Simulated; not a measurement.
**Sc⁺ in [Ar] 3d1 4s1: an all-electron calculation**

Aim: the levels, the sizes of the orbitals and the parts of the energy of the scandium ion Sc+.

Program: a radial shooting solver on a logarithmic mesh, Libxc functionals. Level of theory: non-relativistic Kohn-Sham, PBEsol, spin-polarised, spherical densities, point nucleus; open shells are filled with parallel spins first. These are calculated values, not measurements, unless marked.

### Step 1. What is computed

| Quantity | Value |
| --- | --- |
| element | scandium (Z = 21) |
| charge | +1 |
| electrons | 20 |
| configuration | [Ar] 3d1 4s1 |

Outer shells as boxes (Hund's rule):

Sc⁺
```
[Ar] core
3d [↑ ][  ][  ][  ][  ]
4s [↑ ]
```

### Step 2. Self-consistent calculation

Input:

```text
Z 21
configuration [Ar] 3d1 4s1
relativity non-relativistic
functional pbe_sol,pbe_sol
spin polarised
nucleus point
```

The run is started by

```console
$ python run_ks.py task.json out
```

All runs below come from this command, one after another.

Q: Predict the outcome of this run.

The runs gave:

| quantity | value |
| --- | --- |
| total energy | -759.25650 hartree |
| exchange-correlation share of it | 4.95 % |
| −T/E | 0.9989 |
| highest occupied level | 4s up, -10.205 eV |
| most extended occupied level | 4s up, <r> = 3.32 bohr |
| radius at density 0.001 e/bohr³ | 4.25 bohr |
| maxima of the radial density | 3 |
| ionisation energy, NIST | 12.800 (exp.) eV |

What this shows: The radial density shows 3 maxima for 4 occupied principal shells; where shells overlap, one shows as a shoulder or not at all. −T/E = 0.9989, near the virial value of 1. The top level binds by 10.205 eV, 80 % of the NIST ionisation energy of 12.800 eV; the potential of a semilocal functional falls off too fast, so its top eigenvalue is too shallow. Open shells are spherical and high-spin; term and fine-structure splittings are not resolved.

**Sources of the measured values.**

From NIST: ionisation energy of Sc⁺ 12.7998 eV.

Time and hardware: the run behind this took 0.18 s (wall time) on one thread (processor not recorded).
